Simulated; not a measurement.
# C₂H₅I: a ladder of functionals and wavefunction methods

Aim: compute C₂H₅I with functionals from several rungs and with coupled cluster. The yardstick is the atomisation energy at the CCSD(T) limit.

Program: an electronic-structure code, Gaussian basis. Level of theory: functionals in def2-TZVPP, the program's frozen cores in correlated methods. These are calculated values, not measurements.

Plan: LDA (SPW92), PBE-D4, revPBE-D4, BLYP-D4, r2SCAN-D4, B97M-V, PBE0-D4, B3LYP-D4, r2SCANh-D4, r2SCAN0-D4, HSE06-D4, BHLYP-D4, CAM-B3LYP-D4, LC-ωPBE, ωB97X-V, ωB97M-V, B2PLYP, PBE-QIDH; CCSD(T)/def2-SVP; CCSD(T)/def2-TZVPP; MP2/def2-QZVPP; extrapolation to the limit; RPA on PBE.

## Step 1: The relaxed structure

The geometry comes from an earlier relaxation with PBE0-D4 in a triple-zeta def2 set; it is a stationary point, not always the lowest conformer. I takes the def2 core potential; no spin-orbit term is included.

SMILES `CCI`, 8 atoms, charge 0, spin multiplicity 1.

Atoms are counted from 1 here; the program's logs count them from 0.

Bond lengths: C1–C2 1.507 Å, C1–H4 1.095 Å, C1–H5 1.091 Å, C1–H6 1.091 Å, C2–I3 2.149 Å, C2–H7 1.088 Å, C2–H8 1.088 Å. Angles: C2–C1–H4 109.4°, C2–C1–H5 111.5°, C2–C1–H6 111.5°, H4–C1–H5 108.1°, H4–C1–H6 108.1°, H5–C1–H6 108.2°, C1–C2–I3 112.1°, C1–C2–H7 112.7°, C1–C2–H8 112.7°, I3–C2–H7 104.7°, I3–C2–H8 104.7°, H7–C2–H8 109.2°.

## Step 2: LDA

This LDA is Slater exchange with PW92 correlation.

Contents of in.yaml:

```yaml
crystal:
  periodic: [false, false, false]
  atoms:
    - {symbol: C, position_ang: [-0.488708, 0.575010, -0.306725]}
    - {symbol: C, position_ang: [0.264164, -0.640990, 0.166960]}
    - {symbol: I, position_ang: [2.127064, -0.123173, 1.104941]}
    - {symbol: H, position_ang: [-1.427344, 0.261341, -0.775894]}
    - {symbol: H, position_ang: [0.085958, 1.139334, -1.042495]}
    - {symbol: H, position_ang: [-0.730281, 1.243071, 0.521161]}
    - {symbol: H, position_ang: [0.540303, -1.307952, -0.646807]}
    - {symbol: H, position_ang: [-0.279055, -1.203741, 0.922958]}
basis:
  gaussian: {orbitals: def2-TZVPP}
hamiltonian: {xc: lda}
output: {orbitals: {seedname: orbitals}}
```

On the command line:

```sh
$ dft run in.yaml --threads 4 --pin off --events-out ev --progress --plain --max-ram 10444MiB
```

After this run come: PBE-D4 (GGA); revPBE-D4 (GGA); BLYP-D4 (GGA); r2SCAN-D4 (meta-GGA); B97M-V (meta-GGA); PBE0-D4 (hybrid); B3LYP-D4 (hybrid); r2SCANh-D4 (hybrid); r2SCAN0-D4 (hybrid); HSE06-D4 (hybrid); BHLYP-D4 (hybrid); CAM-B3LYP-D4 (range-separated); LC-ωPBE (range-separated); ωB97X-V (range-separated); ωB97M-V (range-separated); B2PLYP (double hybrid); PBE-QIDH (double hybrid); CCSD(T) in def2-SVP; CCSD(T) in def2-TZVPP; MP2 in def2-QZVPP; RPA on PBE orbitals.

Before running them: what should the planned runs give, taken together? Wanted: atomisation energy, CCSD(T)/CBS; farthest beyond LDA; mean size of error, GGA; mean size of error, meta-GGA; mean size of error, hybrid; mean size of error, range-separated; mean size of error, double hybrid; gap, smallest and largest; T1 diagnostic.

The runs gave:

```
                               quantity                                                                                                                     value
        atomisation energy, CCSD(T)/CBS                                                                                                             2809.3 kJ/mol
 functionals within 28.1 kJ/mol (1.0 %)  revPBE-D4, BLYP-D4, r2SCAN-D4, B97M-V, PBE0-D4, B3LYP-D4, r2SCANh-D4, HSE06-D4, CAM-B3LYP-D4, ωB97X-V, ωB97M-V, PBE-QIDH
                    farthest beyond LDA                                                                                                   BHLYP-D4 (-75.4 kJ/mol)
                mean size of error, GGA                                                                                                               28.7 kJ/mol
           mean size of error, meta-GGA                                                                                                               10.5 kJ/mol
             mean size of error, hybrid                                                                                                               24.6 kJ/mol
    mean size of error, range-separated                                                                                                               18.3 kJ/mol
      mean size of error, double hybrid                                                                                                               26.8 kJ/mol
              gap, smallest and largest                                                                                     4.37 eV (BLYP-D4), 11.38 eV (LC-ωPBE)
                          T1 diagnostic                                                                                                                    0.0082
triples share of the correlation energy                                                                                                                     2.9 %
```

In words: The LDA atomisation energy is off by 361.6 kJ/mol (13 %): it overbinds. PBE-D4 misses by +37.0 kJ/mol. Double hybrids carry the basis error of their MP2 part in triple zeta, and no dispersion term here, so their miss is partly the set-up's. The rungs meta-GGA, range-separated, hybrid, double hybrid miss on average by less than the doubt on the reference (28.1 kJ/mol), so they tie. The reference freezes the cores and leaves out spin-orbit coupling and excitations past (T), and its outer-core shells are covered unevenly, so misses under about 28.1 kJ/mol can't be ranked. All levels share the lack of spin-orbit coupling, which lowers the free heavy atoms and so the true binding. Hartree-Fock recovers 74 % of the binding; the rest is correlation. CCSD(T) in def2-SVP is off by -138.0 kJ/mol, worse than the median functional, from the basis alone. The gap grows from 4.4 to 11.4 eV across the functionals, mostly with the share of exact exchange. Against the measured enthalpy of formation, CCSD(T)/CBS is off by -35.5 kJ/mol and PBE-D4 by -72.5 kJ/mol. Left out at every level are anharmonicity, which would lower the calculated values a little, and the spin-orbit lowering of the C, I atoms, which would raise them by several kJ/mol an atom or more for Cl, Br and I; core-valence correlation, missing in the reference, would lower it. Correlated methods include outer-core shells of I, which these sets cover unevenly.

**Sources of the measured values.**

Active Thermochemical Tables 1.112 reports, for the gas of C2H5I at 298.15 K: enthalpy of formation -7.06 ± 0.38 kJ/mol.

Run times: 23 of the runs behind this (inputs of 8 atoms) took 0.7 to 51 s of wall time each (median 2.5 s), on 4 threads of Arm Neoverse V2. For example: revPBE-D4/def2-TZVPP single point, 1.1 s; LC-wPBE/def2-TZVPP single point, 1.4 s; BHLYP-D4/def2-TZVPP single point, 1.9 s; r2SCANh-D4/def2-TZVPP single point, 2.6 s; wB97M-V/def2-TZVPP single point, 6 s; PBE0-D4/def2-TZVP vibrational analysis, 51 s. This isn't a like-for-like benchmark. The hosts were shared, so the times are rough. The program was a development build.
